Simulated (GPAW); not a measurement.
# ErH (Fm-3m) in GPAW: single point with PBE

Aim: the single point of ErH with PBE.

Everything below comes from runs of GPAW 26.7.0. Logs are shortened: lines on timing, memory, paths and dates and some standing lists are left out, and cuts for length are marked. The log counts tension as positive stress, the text compression.

### 1 Starting point

Symmetry: Fm-3m, No. 225, cubic system. Conventional cell: a = 4.872 Å, b = 4.872 Å, c = 4.872 Å, α = 90.00°, β = 90.00°, γ = 90.00°. Around Er (site symmetry m-3m) lie 6 H at 2.44 Å. Around H (site symmetry m-3m) lie 6 Er at 2.44 Å.

The cell comes from a database or a generator and needn't be the stable form of this composition.

### 2 Single point, PBE, collinear spin, ferromagnetic start

The input, run.py:

```python
from ase.io import read
from gpaw import PW
from gpaw.dft import DFT

atoms = read('POSCAR')
atoms.set_initial_magnetic_moments([3.0, 0.0])

dft = DFT(atoms,
          mode=PW(800),
          xc='PBE',
          kpts={'size': (9, 9, 9), 'gamma': True},
          occupations={'name': 'fermi-dirac', 'width': 0.05},
          nbands=25,
          convergence={'density': 1e-05, 'energy': 1e-05},
          maxiter=150,
          txt='gpaw.txt')
print(f'Energy: {dft.calculate_energy():.6f} eV')
print('Forces (eV/A):')
print(dft.calculate_forces().round(4))
print('Stress (eV/A^3):', dft.calculate_stress().round(6))
print('Moments:', dft.magmoms()[1].round(3))
dft.write_gpw_file('gs.gpw')
```

The input, POSCAR:

```
ErH
1.0
    0.0000000000      2.4358500000      2.4358500000
    2.4358500000      0.0000000000      2.4358500000
    2.4358500000      2.4358500000      0.0000000000
Er H
1 1
Direct
    0.0000000000      0.0000000000      0.0000000000
    0.5000000000      0.5000000000      0.5000000000
```

Potentials or basis: GPAW PAW data sets (gpaw-data 1.2.1), pw.

Run with:

```sh
$ OMP_NUM_THREADS=1 python run.py
```

gpaw.txt:

```text
Diagonalizing LCAO Hamiltonian
Converting LCAO to pw mode

               H

       Er

Atoms  # Å, Bohr magnetons
|   | symbol |        x |        y |        z |    initial magnetic moments |
|---|--------|----------|----------|----------|-----------------------------|
| 0 |     Er | 0.000000 | 0.000000 | 0.000000 | ( 0.0000,  0.0000,  3.0000) |
| 1 |      H | 2.435850 | 2.435850 | 2.435850 | ( 0.0000,  0.0000,  0.0000) |

Unit cell  # Å
| periodic |        x |        y |        z |  lengths |    angles |
|----------|----------|----------|----------|----------|-----------|
|      yes | 0.000000 | 2.435850 | 2.435850 | 3.444812 | 60.000000 |
|      yes | 2.435850 | 0.000000 | 2.435850 | 3.444812 | 60.000000 |
|      yes | 2.435850 | 2.435850 | 0.000000 | 3.444812 | 60.000000 |

Number of symmetries: 48
[... 51 lines left out ...]

BZ-sampling:
  Number of BZ points: 729
  Number of IBZ points: 35

  Monkhorst-Pack size: [9, 9, 9]
  Monkhorst-Pack shift: [0, 0, 0]

K-points  # in reciprocal-cell coordinates
|     |                                coordinates |     weight |
|-----|--------------------------------------------|------------|
|   0 | (  0.00000000,   0.00000000,   0.00000000) | 0.00137174 |
|   1 | (  0.11111111,   0.11111111,   0.00000000) | 0.00823045 |
|   2 | (  0.11111111,   0.11111111,   0.11111111) | 0.01097394 |
|   3 | (  0.22222222,   0.11111111,   0.11111111) | 0.01646091 |
|   4 | (  0.22222222,   0.22222222,   0.00000000) | 0.00823045 |
|   5 | (  0.22222222,   0.22222222,   0.11111111) | 0.03292181 |
|   6 | (  0.22222222,   0.22222222,   0.22222222) | 0.01097394 |
|   7 | (  0.33333333,   0.22222222,   0.11111111) | 0.03292181 |
|   8 | (  0.33333333,   0.22222222,   0.22222222) | 0.03292181 |
|   9 | (  0.33333333,   0.33333333,  -0.33333333) | 0.01646091 |
| ... |                                            |            |
|  34 | (  0.44444444,   0.44444444,   0.44444444) | 0.01097394 |

Plane wave coefficients: 1498
Cutoff: 800.0 eV

Spin-components: 2 (collinear spins)
Bands:           25
Projectors:      11
Spin-degeneracy: 1
Datatype:        complex128

Parallelization:
  kpt:    1
  domain: 1
  band:   1

Density:
  Valence electrons: 23.0
  Components: 2
  Grid points: [24 24 24]
  Charge: 0.0  # |e|

Potential:
  Grid points: [24 24 24]

species:
  Er:
    name:    Erbium
    Z:       68.0
    valence: 22
    core:    46
    charge:  0.0  # [|e|]
    compensation charges:
      type: gauss
      rc: 0.35  # [Å]
      lmax: 2
    cutoffs:
      filter: 1.16  # [Å]
      core: 1.71  # [Å]
    projectors
    | kind |    occ | energy [eV] | rcut [Å] |
    |------|--------|-------------|----------|
    |   5s |  2.000 |     -51.863 |    1.164 |
    |   6s |  2.000 |      -3.832 |    1.164 |
    |   5p |  6.000 |     -26.385 |    1.164 |
    |   6p |  0.000 |      -1.134 |    1.164 |
    |   5d |  0.000 |      -0.915 |    1.164 |
    |   4f | 12.000 |      -3.131 |    1.164 |
    |    d |        |      26.296 |    1.164 |
    |    f |        |      24.080 |    1.164 |

    Using partial waves for Er as LCAO basis

  H:
    name:    Hydrogen
    Z:       1.0
    valence: 1
    core:    0
    charge:  0.0  # [|e|]
    compensation charges:
      type: gauss
      rc: 0.15  # [Å]
      lmax: 2
    cutoffs:
      filter: 0.85  # [Å]
      core: 0.53  # [Å]
    projectors
    | kind |    occ | energy [eV] | rcut [Å] |
    |------|--------|-------------|----------|
    |   1s |  1.000 |      -6.494 |    0.476 |
    |    s |        |      20.717 |    0.476 |
    |    p |        |       0.000 |    0.476 |

    Using partial waves for H as LCAO basis

Reference energy: -356109.319869  # eV

eigensolver:
  PPCG
  Converge bands: occupied
  niter=2

density mixing:
  MSR1-Mixer
  Pratt-step length: 0.05
  Maximum mixing coefficient: 0.75
  Old densities: 10
  SVD Regularization: 0.005
  Good broyden scale: 1.0
  Trust region scale: 1.0
  Backstep threshold: 4.0
  History deletion threshold: 6.0
  Fourier metric: weight=20.0, sigma=0.015

occupation numbers:
  Fermi-Dirac:
    width: 0.0500  # eV

poisson solver:
  ecut: 6400.0  # eV

xc functional:
  name: PBE with 2 nearest neighbor stencil

convergence criteria:
- Maximum integral of absolute [dens]ity change: 1e-05 electrons / valence electron
- Maximum [total energy] change in last 3 cyles: 1e-05 eV / valence electron
- Maximum integral of absolute [eigenst]ate change: 4e-08 eV^2 / valence electron
maximum number of iterations: 150

SCF iterations
|iter     | |      energy | eigst |  dens |  magmom |
|---------|-|-------------|-------|-------|---------|
|iter:   1| |  -12.684010 | -0.25 |       |  +2.8333|
|iter:   2| |   -8.898358 | -1.58 | -0.61 |  +2.7417|
|iter:   3| |  -19.401872 | -0.44 | -0.69 |  +2.1433|
|iter:   4| |   -6.753169 | -0.81 | -0.27 |  +2.4552|
|iter:   5| |   -6.550090 | -2.51 | -1.04 |  +2.4370|
|iter:   6| |   -6.496057 | -2.78 | -1.37 |  +2.3982|
|iter:   7| |   -6.495313 | -3.99 | -2.06 |  +2.4011|
|iter:   8| |   -6.496900 | -4.34 | -2.47 |  +2.3985|
|iter:   9| |   -6.495627 | -4.75 | -2.23 |  +2.3971|
|iter:  10| |   -6.495747 | -6.13 | -3.00 |  +2.3964|
|iter:  11| |   -6.495645c| -7.37 | -3.49 |  +2.3955|
|iter:  12| |   -6.495672c| -8.28c| -4.02 |  +2.3947|
|iter:  13| |   -6.495663c| -8.21c| -4.03 |  +2.3937|
|iter:  14| |   -6.495663c| -7.88c| -4.60 |  +2.3935|
|iter:  15| |   -6.495662c| -7.69c| -4.90 |  +2.3931|
|iter:  16| |   -6.495662c| -8.34c| -5.08c|  +2.3930|
SCF steps: 16
Energy contributions relative to reference atoms: (reference = -356109.319869)

Energy contributions:
  Kinetic:         -50.165840
  Coulomb:          46.583947
  Zero:              0.802211
  External:          0.000000
  Xc:               -3.642432
  Entropy:          -0.147093
  Spinorbit:         0.000000
  ----------------------------
  Free energy:      -6.569208
  Extrapolated:     -6.495662

Forces  # eV/Ang
|       x |       y |       z |
|---------|---------|---------|
| 0.00000 | 0.00000 | 0.00000 |  # Er   0
| 0.00000 | 0.00000 | 0.00000 |  # H    1

Stress tensor  # eV/Ang^3
|         x |         y |         z |
|-----------|-----------|-----------|
| -0.013269 | -0.000000 |  0.000000 |
| -0.000000 | -0.013269 |  0.000000 |
|  0.000000 |  0.000000 | -0.013269 |

Total magnetic moment: (0.000000, 0.000000, 2.393013)

Local magnetic moments
|        x |        y |         z |
|----------|----------|-----------|
| 0.000000 | 0.000000 |  2.383854 |  # Er   0
| 0.000000 | 0.000000 | -0.001648 |  # H    1

Writing to gs.gpw (mode='')

  __  _  _
 | _ |_)|_||  |
 |__||  | ||/\| - 26.7.0

Input parameters:
  mode=PW(ecut=800.0),
  convergence={'density': 1e-05, 'energy': 1e-05},
  kpts=MonkhorstPack(size=(9, 9, 9), gamma=True),
  maxiter=150,
  nbands=25,
  occupations=Occupations(name='fermi-dirac', width=0.05),
  xc=XC(name='PBE')
# Writing to gs.gpw (mode='')
```

Wall time 90 s (1 thread of Arm Neoverse V1, shared host); peak memory 0.22 GiB.

What came out:

| Property | Result |
| --- | --- |
| Free energy | -6.5692 eV |
| Pressure | 2.1 GPa |
| Band gap on the k mesh | none (metal or under the smearing width) |
| Net moment | 2.39 μB per cell |
| Site moments | Er +2.38; H -0.00 μB |

Caveat: one-centre terms of the f shell are cut off; the magnetic or orbital state may not be the lowest; spin-orbit coupling is left out, which moves the levels of the heavy elements; without U or exact exchange the f levels are misplaced, which can close gaps and shift moments and volumes. The state reached can hang on the start; a lower one may exist.
